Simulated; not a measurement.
# In2Se3: P on a In site, part 2 of 4

Aim: put P on a In site into a supercell of In2Se3 (P-1 host), relax it, and see where its spin, its levels and any extra charge sit.

DFT PBE, scalar-relativistic, plane waves, PAW.

### 3 Relaxing the defect cell

Atoms within 3.2 Å of the site are nudged at random by about 0.03 Å, and the nearest get small starting moments, so that symmetry and spin can break.

input.yaml: that of step 2 with these lines changed.

```diff
@@ -6,3 +6,3 @@
   atoms:
-    - { symbol: In, position: [0.797662, 0.81037, 0.464238] }
+    - { symbol: P, position: [0.7989656349, 0.8076898232, 0.4679914558], spin: 0.5 }
     - { symbol: In, position: [0.547662, 0.81037, 0.214238] }
@@ -24,5 +24,5 @@
     - { symbol: Se, position: [0.5, 0.0, 0.0] }
-    - { symbol: Se, position: [0.0, 0.0, 0.5] }
-    - { symbol: Se, position: [0.75, 0.0, 0.25] }
-    - { symbol: Se, position: [0.5, 0.0, 0.5] }
+    - { symbol: Se, position: [0.0034840135, 0.0048187232, 0.4951998734] }
+    - { symbol: Se, position: [0.7502741363, 0.0017586253, 0.2515220964] }
+    - { symbol: Se, position: [0.497714713, -0.0004058691, 0.4997708359] }
     - { symbol: Se, position: [0.25, 0.0, 0.25] }
@@ -40,8 +40,10 @@
     - { symbol: Se, position: [0.331477, 0.676346, 0.164758] }
-    - { symbol: Se, position: [0.831477, 0.676346, 0.664758] }
-    - { symbol: Se, position: [0.581477, 0.676346, 0.414758] }
+    - { symbol: Se, position: [0.8313852344, 0.678855305, 0.6646817408], spin: 0.5 }
+    - { symbol: Se, position: [0.5839807457, 0.6759984987, 0.4151424257], spin: 0.5 }
     - { symbol: Se, position: [0.331477, 0.676346, 0.664758] }
-    - { symbol: Se, position: [0.081477, 0.676346, 0.414758] }
+    - { symbol: Se, position: [0.0708078432, 0.6727171208, 0.4201789357], spin: 0.5 }
     - { symbol: Se, position: [0.581477, 0.676346, 0.914758] }
     - { symbol: Se, position: [0.081477, 0.676346, 0.914758] }
+magnetization:
+  spin_polarized: true
 basis:
@@ -59,5 +61,10 @@
   stress: false
-  eigenvalues: true
+  eigenvalues: false
   bader: false
-  write_density: true
+  write_density: false
   volumetric_format: npy
+  populations: true
+relax:
+  adjacent_minimum: "off"
+  max_steps: 30
+  f_tol: 0.05
```

Started as:

```console
> dft run input.yaml --threads 8 --pin off --max-ram 16384MiB --backend cpu --events-out ev --progress --plain --runs-dir out
```

The program printed:

```text
settings of this run that can trade accuracy for cost: output.eigenvalues: false. Do not mix this run's numbers with those of runs without the same settings; the input reference describes each key
Warning: RAYON_NUM_THREADS=8 ignored (pool sized by the plan → 8); use --threads N
Engine: dft, x86_64-unknown-linux-gnu
Pseudopotentials: kind: paw
Pseudopotential: P, paw, valence charge 5, recommended cutoff 420 eV (normal), P.paw
Pseudopotential: In, paw, valence charge 13, recommended cutoff 420 eV (normal), In.paw
Pseudopotential: Se, paw, valence charge 16, recommended cutoff 420 eV (normal), Se.paw
Functional definition: PBE
  parameter kappa = 0.804
  parameter beta = 0.06672455060314922
  exchange = pbe_x(kappa = kappa, mu = beta*pi^2/3)
  correlation = pbe_c(beta = beta)
Crystal: 40 atoms, lattice volume = 1080.427 Å³
Basis set: ecut = 420 eV, 21121 PW (Γ), exchange–correlation on 108×144×192 points (8 copies of the dense FFT grid, shifted against one another)
Bands: 352, of which v1, the nominal top of the filled ones, is band 292 counted from 1 (291 counted from 0)
Symmetry: 1 space group operations
Space group: P1 (ITA 1), of the structure as read, at distance tolerance 1.0e-4 Å
Magnetic group: BNS 1.1 (UNI 1), of the structure as read, at distance tolerance 1.0e-4 Å
k-points: 2
Non-local potential: P, projectors of the file, l = 0: 2, l = 1: 2, l = 2: 2
Non-local potential: In, projectors of the file, l = 0: 2, l = 1: 2, l = 2: 2, l = 3: 2
Non-local potential: Se, projectors of the file, l = 0: 2, l = 1: 2, l = 2: 3, l = 3: 1
PAW form: soft (Blöchl's): semilocal exchange-correlation on the pseudo side does not see the compensation charge
PAW one-centre angular grid: P, 110 points (default); XC on 64 Gauss nodes
PAW one-centre angular grid: In, 590 points (default); XC on 64 Gauss nodes
PAW one-centre angular grid: Se, 590 points (default); XC on 64 Gauss nodes
Initial density: superposition of atomic densities (chi_scale 0.1, normalization cell, long waves kept (reshape's long-wave potential 0.36 eV rms))
Starting moments: Σ|m| = 2 μB on 4 of 40 sites
Initial wavefunctions: pseudopotential atomic-orbital guess
Functional: x = pbe(κ = 0.804, μ = 0.2195149727645171), c = pbe(β = 0.06672455060314922)
SCF iter   1: F=—  HF=-216002.430874 eV  |F-HF|=—  |Δ(HF+E_count)|=         —  Δρ=2.13e-2 (↑2.13e-2 ↓1.72e-2)  dr2=2.65e1  dr2_m=1.10e0  M=0.152 μB ∫|m|=0.364 μB  β_m=0.30  ethr=3.10e-3  ⟨swp⟩=6.0  Hψ=5169  notcnv=0  defer=39
preconditioner: auto → Resta (q_TF=auto, 2.462 Å⁻¹)  ε∞=3.4  [insulator: Δε(μ)=0.070 eV  Ē_g=13.632 eV  σ=0.050 eV  W_gap=0.68  n_scr=276 (ndim 8)  ℏωp=21.0 eV  f_vac=0.088  D(μ)=7.51/eV (n_scr^D=26)  ε∞_Penn≈3.4]
spin=Collinear: Resta preconditioning applied to the charge; magnetization (m = ρ↑ − ρ↓) channel mixes plain (no charge-response kernel on spin).
SCF iter   2: F=—  HF=-215999.258278 eV  |F-HF|=—  |Δ(HF+E_count)|=    3.17e0  Δρ=1.48e-2 (↑1.48e-2 ↓1.23e-2)  dr2=5.02e0  dr2_m=5.47e-1  M=0.000 μB ∫|m|=0.231 μB  β_m=0.30  ethr=3.10e-3  ⟨swp⟩=2.0  Hψ=1645  notcnv=0  defer=212
SCF iter   3: F=—  HF=-215998.406903 eV  |F-HF|=—  |Δ(HF+E_count)|=   8.51e-1  Δρ=9.49e-3 (↑9.49e-3 ↓7.93e-3)  dr2=1.48e0  dr2_m=2.70e-1  M=0.000 μB ∫|m|=0.186 μB  β_m=0.30  ethr=8.60e-4  ⟨swp⟩=2.2  Hψ=1602  notcnv=0  defer=212
SCF iter   4: F=—  HF=-215998.081733 eV  |F-HF|=—  |Δ(HF+E_count)|=   3.25e-1  Δρ=4.32e-3 (↑4.32e-3 ↓3.97e-3)  dr2=1.84e-1  dr2_m=1.33e-1  M=0.000 μB ∫|m|=0.145 μB  β_m=0.30  ethr=2.53e-4  ⟨swp⟩=3.2  Hψ=1541  notcnv=0  defer=212
SCF iter   5: F=—  HF=-215998.086612 eV  |F-HF|=—  |Δ(HF+E_count)|=   4.88e-3  Δρ=2.70e-3 (↑2.61e-3 ↓2.70e-3)  dr2=1.68e-2  dr2_m=6.58e-2  M=0.000 μB ∫|m|=0.109 μB  β_m=0.30  ethr=3.15e-5  ⟨swp⟩=2.2  Hψ=1480  notcnv=0  defer=212
SCF iter   6: F=—  HF=-215998.101859 eV  |F-HF|=—  |Δ(HF+E_count)|=   1.52e-2  Δρ=1.92e-3 (↑1.79e-3 ↓1.92e-3)  dr2=6.56e-3  dr2_m=3.26e-2  M=0.000 μB ∫|m|=0.087 μB  β_m=0.30  ethr=2.88e-6  ⟨swp⟩=2.5  Hψ=2689  notcnv=0  defer=212
SCF iter   7: F=—  HF=-215998.110155 eV  |F-HF|=—  |Δ(HF+E_count)|=   8.30e-3  Δρ=1.31e-3 (↑1.27e-3 ↓1.31e-3)  dr2=1.90e-3  dr2_m=1.62e-2  M=0.000 μB ∫|m|=0.069 μB  β_m=0.30  ethr=1.12e-6  ⟨swp⟩=2.0  Hψ=1778  notcnv=0  defer=212
Mixer restart at iter 7: flushing history
spin-set hold released at iteration 7 (site moments contracting): the magnetisation degrees of freedom join the quasi-Newton model from the next iteration; the mixer history was flushed
SCF iter   8: F=—  HF=-215998.112270 eV  |F-HF|=—  |Δ(HF+E_count)|=   2.12e-3  Δρ=9.25e-4 (↑8.95e-4 ↓9.25e-4)  dr2=8.82e-4  dr2_m=8.07e-3  M=0.000 μB ∫|m|=0.054 μB  β_m=0.65  ethr=3.26e-7  ⟨swp⟩=2.0  Hψ=1476  notcnv=0  defer=212
SCF iter   9: F=—  HF=-215998.115484 eV  |F-HF|=—  |Δ(HF+E_count)|=   3.21e-3  Δρ=6.14e-5 (↑6.14e-5 ↓4.17e-5)  dr2=1.70e-4  dr2_m=1.56e-5  M=-0.000 μB ∫|m|=0.012 μB  β_m=0.65  ethr=1.51e-7  ⟨swp⟩=3.0  Hψ=2407  notcnv=0  defer=212
SCF iter  10: F=—  HF=-215998.115590 eV  |F-HF|=—  |Δ(HF+E_count)|=   1.06e-4  Δρ=3.14e-5 (↑3.03e-5 ↓3.14e-5)  dr2=3.64e-5  dr2_m=5.47e-6  M=-0.000 μB ∫|m|=0.008 μB  β_m=0.83  ethr=2.91e-8  ⟨swp⟩=2.8  Hψ=1589  notcnv=0  defer=212
SCF iter  11: F=—  HF=-215998.115687 eV  |F-HF|=—  |Δ(HF+E_count)|=   9.68e-5  Δρ=1.17e-5 (↑1.17e-5 ↓1.05e-5)  dr2=1.14e-5  dr2_m=3.90e-7  M=-0.000 μB ∫|m|=0.002 μB  β_m=0.79  ethr=6.23e-9  ⟨swp⟩=4.0  Hψ=3943  notcnv=0
SCF iter  12: F=-215998.115701 eV  HF=-215998.115701 eV  |F-HF|=1.36e-7  |Δ(HF+E_count)|=   1.41e-5  Δρ=4.33e-6 (↑4.33e-6 ↓3.76e-6)  dr2=2.24e-6  dr2_m=1.62e-8  M=-0.000 μB ∫|m|=0.000 μB  ethr=1.94e-9  ⟨swp⟩=3.0  Hψ=3734  notcnv=0
WARN: the starting moments were not kept: the SCF closed with an absolute magnetisation of 4.2e-4 μB, where they sum to 2 μB in size (4 sites). That is at most 0.1 of that sum. Measured as dr2_m measures the in/out step, that magnetisation stands 4.9e-9 eV from none, at or under the dr2_threshold of 6.3e-5 eV: it is no larger than a step whose dr2_m would equal this threshold. The system may hold no moment; this SCF shows only that its start led to no more than that. To try another start: raise the starting moments (crystal.atoms[].spin, magnetization.per_species, magnetization.initial_magnetization, or on a non-collinear deck that types none of these the spinor_matrix: blocks that start its atoms; where the total moment is fixed, keep their sum and leave initial_magnetization as it is; typed ones take the place of any that the run laid by itself, positive ones on a crystal's lanthanoids without a Hubbard term where scf.initial_density.shell_occupations: [] is typed) or, if the notice of its spin-set hold's release reads "site moments contracting" or "site moments show no strong build", lengthen the hold (scf.mixing.spin_hold: { on: { confirm: 4 } }). Each may lead to a state that holds a moment. A second SCF, from the converged charge density, with the starting moments and any scf.initial_density.shell_occupations laid on it anew, would have followed, and was not run: the deck does not ask for one (magnetization.retry_lost_moments is false, the default). To let it run, set magnetization.retry_lost_moments: true and run the deck again, where that key's refused combinations let it; where memory then withholds it, that run's warning says so.
SCF 1 converged in 12 iterations: F = -215998.115701 eV  dr2 = 2.24e-6
relax step   1: F+E_penalty+E_count = -215998.11570077 eV  Δ(F+E_penalty+E_count) = +0.000e0 eV  max|allowed force component| = 1.144e0 eV/Å  Δτ_max = 0.0000 Å  (12 SCF iters, dr2 threshold 6.25e-5 eV, accepted)
[... 14 lines left out ...]
relax step   2: F+E_penalty+E_count = -215998.61985225 eV  Δ(F+E_penalty+E_count) = -5.042e-1 eV  max|allowed force component| = 6.937e-1 eV/Å  Δτ_max = 0.1947 Å  (6 SCF iters, dr2 threshold 8.18e-5 eV, accepted)
[... 36 lines left out ...]
relax step   5: F+E_penalty+E_count = -215998.98735614 eV  Δ(F+E_penalty+E_count) = -1.165e-1 eV  max|allowed force component| = 1.590e-1 eV/Å  Δτ_max = 0.0850 Å  (6 SCF iters, dr2 threshold 1.58e-5 eV, accepted)
[... 60 lines left out ...]
relax step  10: F+E_penalty+E_count = -215999.21247815 eV  Δ(F+E_penalty+E_count) = -7.808e-3 eV  max|allowed force component| = 1.262e-1 eV/Å  Δτ_max = 0.0726 Å  (6 SCF iters, dr2 threshold 7.30e-6 eV, accepted)
[... 64 lines left out ...]
relax step  15: F+E_penalty+E_count = -215999.24110339 eV  Δ(F+E_penalty+E_count) = +8.800e-3 eV  max|allowed force component| = 2.419e-1 eV/Å  Δτ_max = 0.2000 Å  (9 SCF iters, rejected (line search))
[... 52 lines left out ...]
relax step  19: F+E_penalty+E_count = -215999.27877289 eV  Δ(F+E_penalty+E_count) = -2.723e-3 eV  max|allowed force component| = 3.571e-2 eV/Å  Δτ_max = 0.0253 Å  (7 SCF iters, accepted)
SCF converged after 7 iterations
Magnetization: 0.0000 μB (292.0000 up, 292.0000 down)
Absolute magnetization: 0.0000 μB (∫|ρ↑−ρ↓|, with the PAW one-centre terms)
Spin contamination: 0.0000 ħ² per cell (⟨S²⟩ above its minimum at these occupations)
Per-site moments (μB) at R_I (Å): [(-1.0027519919752333e-6, 0.9739151105906282), (5.130662747420085e-9, 1.0899134001533548), (-5.2712800325615836e-8, 1.1012741967115678), (-1.4245054572309938e-9, 1.096097939252629), (-5.058822216488778e-9, 1.09576727147464), (-3.855391985750346e-8, 1.107479496287239), (5.709376072468583e-9, 1.0993030230648562), (-6.218041388496816e-8, 1.0944084812303567), (1.0740359075200059e-8, 1.0898050098786647), (5.1842392441033864e-8, 1.1032672913707562), (7.323215729106948e-9, 1.0747008401065485), (4.924556593549453e-9, 1.0851609473649297), (5.266127226323555e-9, 1.093368878193497), (-6.705425580606449e-10, 1.0863781181796603), (2.6301259775152795e-9, 1.0953382725682423), (-5.609046716617917e-8, 1.112498038581757), (9.53497000668677e-9, 1.141040904926164), (-7.239660932256291e-8, 1.1208705184499868), (3.554739306545726e-7, 1.1414762869705466), (-2.335424180258198e-7, 1.1101958192851238), (-1.898114331978366e-7, 1.120833600662973), (-1.7059018584496008e-7, 1.1190977760518872), (-3.493399654734421e-8, 1.1493499163131824), (3.3663203168417733e-9, 1.1213415343041766), (-8.006681999228998e-8, 1.0859992697347607), (7.035146075700083e-8, 1.082842134687811), (-9.334548396919858e-9, 1.0863781181796603), (-1.5999620285688148e-8, 1.0833058452047704), (-3.309009909664691e-8, 1.0986252534267946), (-3.7250804090900496e-8, 1.0747008401065485), (-4.729813961812368e-10, 1.093368878193497), (1.780340166860788e-8, 1.0851609473649297), (-2.081328634005026e-8, 1.0899134001533548), (-1.7910273468084036e-8, 1.0915651900574757), (3.724251087644266e-8, 0.9764325891548835), (1.490820084012595e-6, 0.9754789150378267), (-1.707614636405066e-7, 1.0944084812303567), (1.7033597138206702e-7, 0.9739151105906282), (7.554846024317294e-8, 1.0993030230648562), (-2.8340150790217586e-8, 1.09576727147464)]
Free energy (F): -215999.278773 eV
Harris-Foulkes:  -215999.278773 eV  (|F-HF|=2.38e-8)
Internal energy: -215999.278773 eV  (E = F + TS)
E sigma→0 (E₀):  -215999.278773 eV
Fermi energy:    7.467236 eV
--- Per-component energies (eV) ---
  E_band       = -10109.859091
  E_kinetic    = 6556.672236
  E_local      = -82555.354212  (includes V_loc(G=0)·N_el)
  E_nonlocal   = -8740.572864
  E_hartree    = 38931.862445
  E_xc         = -5779.082852
  E_vxc        = -3891.080066  (∫ρ·V_xc dr)
  E_paw        = -108790.854165  (= ΣΔE_a)
  E_vpaw       = 656.764405  (= ΣTr[D̂ρ^β])
  E_aug_tail   = -0.013870  (compensation charges beyond the density's cutoff)
  E_ewald      = -55621.935491
  E_smearing   = -0.000000  (= −TS)
  E_closure    = 0.000000  (closes the sum)
  Σ components = -215999.278773   (vs F -215999.278773, Δ=0.00e0)
--- Forces (eV/Å), atoms counted from 1 ---
  atom   1  P     -0.00168801    -0.03136987     0.03570831
  atom   2  In     0.00799321     0.00715744     0.01203873
  atom   3  In     0.00188210    -0.00545798     0.00501061
  atom   4  In    -0.00612486    -0.00021141    -0.00966291
  atom   5  In    -0.00653579    -0.00173566    -0.00143033
  atom   6  In     0.02615815     0.00344338     0.00195815
  atom   7  In    -0.00210070    -0.00080544     0.00958588
  atom   8  In    -0.00317595    -0.01769614     0.00380849
  atom   9  In    -0.00488431    -0.01159826     0.00483404
  atom  10  In     0.00074503     0.00333478     0.00996649
  atom  11  In    -0.00381095    -0.00167612    -0.00197703
  atom  12  In     0.00723818     0.01956170    -0.00514546
  atom  13  In    -0.00482204    -0.00610943    -0.00422701
  atom  14  In     0.00470145    -0.00634749    -0.00263180
  atom  15  In    -0.00529741    -0.00367132    -0.00237601
  atom  16  In    -0.00305884     0.00635813     0.00002349
  atom  17  Se     0.01098998    -0.00906304    -0.01828923
  atom  18  Se     0.00081361     0.00280751     0.00668227
  atom  19  Se     0.00314200    -0.00176453    -0.01449663
  atom  20  Se    -0.00031115     0.00930711    -0.01737809
  atom  21  Se    -0.00981651     0.00329829     0.00622289
  atom  22  Se     0.01439337     0.01096082     0.00799322
  atom  23  Se     0.00154984    -0.00551804     0.00587065
  atom  24  Se    -0.02066862     0.00889732     0.00692842
  atom  25  Se    -0.00133642     0.00458459     0.00730969
  atom  26  Se    -0.00506934    -0.01249562     0.00175646
  atom  27  Se     0.00283323     0.01489980    -0.00517227
  atom  28  Se     0.00614424     0.00076376    -0.00126217
  atom  29  Se     0.00187493     0.00043361    -0.00123318
  atom  30  Se    -0.00208405    -0.00232286    -0.00060810
  atom  31  Se     0.00660988    -0.00175670     0.00486205
  atom  32  Se    -0.00786042    -0.00059529     0.00429694
  atom  33  Se    -0.01176630     0.00814445     0.00068334
  atom  34  Se     0.00721175    -0.01940829    -0.00075835
  atom  35  Se     0.02091865     0.02914503    -0.00745811
  atom  36  Se    -0.00450227    -0.00228779    -0.00914529
  atom  37  Se     0.01053475     0.01087325    -0.01028746
  atom  38  Se    -0.01377142     0.01348281    -0.00214678
  atom  39  Se    -0.02483106    -0.01009804    -0.00180291
  atom  40  Se     0.00777531    -0.00541588    -0.01806849
  max |Σ_I F_I| component: 4.85e-5 eV/Å
--- Relaxed structure (19 steps of the walk, 16 accepted, 0 SCFs on fresh bases) ---
  F+E_penalty+E_count = -215999.27877289 eV   max|allowed force component| = 3.571e-2 eV/Å
  atoms:
    - { symbol: P, position: [0.8041613193807216, 0.7911559910203455, 0.46897805771000123] }
    - { symbol: In, position: [0.5637185892398896, 0.8056148675165788, 0.2174836721240323] }
    - { symbol: In, position: [0.2764268729439825, 0.8118521549376655, 0.4625998786039911] }
    - { symbol: In, position: [0.05214401548542605, 0.8085251912413361, 0.21075470472989866] }
    - { symbol: In, position: [0.812631400383151, 0.8082478942324124, 0.9594910476275849] }
    - { symbol: In, position: [0.5705867139380254, 0.8114246512010718, 0.7059656923990123] }
    - { symbol: In, position: [0.30717349511586134, 0.8054189753116453, 0.963068530571334] }
    - { symbol: In, position: [0.06885034687305203, 0.8060985467560319, 0.7119172999340937] }
    - { symbol: In, position: [0.9768761173990115, 0.1890947610989131, 0.2929746207674496] }
    - { symbol: In, position: [0.7060196619731123, 0.18243135975487165, 0.04231554619024141] }
    - { symbol: In, position: [0.4652526145992801, 0.22208424376734456, 0.26727966354018323] }
    - { symbol: In, position: [0.2067279832884209, 0.20950801673987324, 0.022342791227747884] }
    - { symbol: In, position: [0.9535660588616137, 0.1909225658833504, 0.7822665211468307] }
    - { symbol: In, position: [0.6795953418121591, 0.19762881396483684, 0.5330654352556013] }
    - { symbol: In, position: [0.45701492379600905, 0.19195922276725835, 0.7889837965901834] }
    - { symbol: In, position: [0.2106059362236694, 0.1740538571124179, 0.5415803707196111] }
    - { symbol: Se, position: [-0.02914993547949213, -0.007340582810183092, 0.007447219149874459] }
    - { symbol: Se, position: [0.4508980089505298, 0.006607706000414246, 0.00012550774897489162] }
    - { symbol: Se, position: [0.020846863178559293, -0.0012843687230668158, 0.5061374987535481] }
    - { symbol: Se, position: [0.6890638870778425, 0.01145067058281204, 0.24291816462399846] }
    - { symbol: Se, position: [0.5110641587963697, 0.006326837720577402, 0.5143579251325769] }
    - { symbol: Se, position: [0.2094439582810362, -0.013690401332411261, 0.26205803453054555] }
    - { symbol: Se, position: [0.7218230401548941, -0.001961417393501008, 0.7598309996388433] }
    - { symbol: Se, position: [0.21139358204454273, -0.004020976363125496, 0.7611246690806776] }
    - { symbol: Se, position: [0.9256627038088105, 0.3187126638915036, 0.0896114759374046] }
    - { symbol: Se, position: [0.4168242743520778, 0.3514159459260946, 0.06831691978367505] }
    - { symbol: Se, position: [0.9104414323081241, 0.31963360588493783, 0.5804397969232203] }
    - { symbol: Se, position: [0.6903135982994171, 0.33455877584398935, 0.3308577744923886] }
    - { symbol: Se, position: [0.40082707046123744, 0.3341010998824001, 0.5876983494035435] }
    - { symbol: Se, position: [0.19016166162288822, 0.3276816809667994, 0.33800538675490605] }
    - { symbol: Se, position: [0.6766088752079554, 0.32309597251873834, 0.8399496016060624] }
    - { symbol: Se, position: [0.16273010500831567, 0.3391741140983303, 0.8228385256102755] }
    - { symbol: Se, position: [0.8398077395500522, 0.6682572650733682, 0.16445991369396118] }
    - { symbol: Se, position: [0.3463713314994698, 0.669112778820324, 0.1730399920198589] }
    - { symbol: Se, position: [0.8511694146188835, 0.6678628452048732, 0.6472508111118865] }
    - { symbol: Se, position: [0.6025317823778756, 0.6752521476301464, 0.4287977129589313] }
    - { symbol: Se, position: [0.35185114606989704, 0.670790564527489, 0.66201493680983] }
    - { symbol: Se, position: [0.04836209841470723, 0.6648620350853067, 0.4222927846427045] }
    - { symbol: Se, position: [0.5919130927588347, 0.6723236686916833, 0.911107910284609] }
    - { symbol: Se, position: [0.09220804032378246, 0.6630804820665496, 0.9142258238699091] }
--- Löwdin populations: 40 sites ---
  site symbol       q [e]    m [muB]
     0      P      4.7000    -0.0000
     1     In     12.6231     0.0000
     2     In     12.6232    -0.0000
     3     In     12.6197    -0.0000
     4     In     12.6211    -0.0000
     5     In     12.6182    -0.0000
     6     In     12.6100     0.0000
     7     In     12.6195    -0.0000
     8     In     12.6008     0.0000
     9     In     12.6151     0.0000
    10     In     12.5939     0.0000
    11     In     12.6067     0.0000
    12     In     12.6069     0.0000
    13     In     12.6132    -0.0000
    14     In     12.6027     0.0000
    15     In     12.6245    -0.0000
    16     Se     16.2735     0.0000
    17     Se     16.2600    -0.0000
    18     Se     16.2627     0.0000
    19     Se     16.2252    -0.0000
    20     Se     16.2536    -0.0000
    21     Se     16.2337    -0.0000
    22     Se     16.2654    -0.0000
    23     Se     16.2481     0.0000
    24     Se     16.1884    -0.0000
    25     Se     16.2092     0.0000
    26     Se     16.2084    -0.0000
    27     Se     16.1963    -0.0000
    28     Se     16.2279    -0.0000
    29     Se     16.2001    -0.0000
    30     Se     16.1901     0.0000
    31     Se     16.2053     0.0000
    32     Se     16.1942    -0.0000
    33     Se     16.2005    -0.0000
    34     Se     16.0806    -0.0000
    35     Se     16.1070     0.0000
    36     Se     16.1885    -0.0000
    37     Se     16.1145     0.0000
    38     Se     16.2106     0.0000
    39     Se     16.2029    -0.0000
  spilling = 0.001977 (of n_electrons = 584.000000)
settings of this run that can trade accuracy for cost: output.eigenvalues: false. Do not mix this run's numbers with those of runs without the same settings; the input reference describes each key
```

It took 5.2 min on 8 threads of Intel Xeon Platinum 8259CL at 2.50GHz (Skylake/Cascade Lake), shared host; peak memory 5.8 GiB.

```csv
step,energy from step 1 (eV),largest force component (eV/Å)
1,0.000,1.144
2,-0.504,0.694
3,-0.659,0.218
4,-0.755,0.400
5,-0.872,0.159
6,-0.968,0.258
7,-1.015,0.121
8,-1.061,0.170
9,-1.089,0.121
10,-1.097,0.126
11,-1.090,0.185
12,-1.117,0.060
13,-1.126,0.109
14,-1.134,0.060
15,-1.125,0.242
16,-1.156,0.073
17,-1.154,0.115
18,-1.160,0.057
19,-1.163,0.036
```

(Part 2 of 4 ends here.)
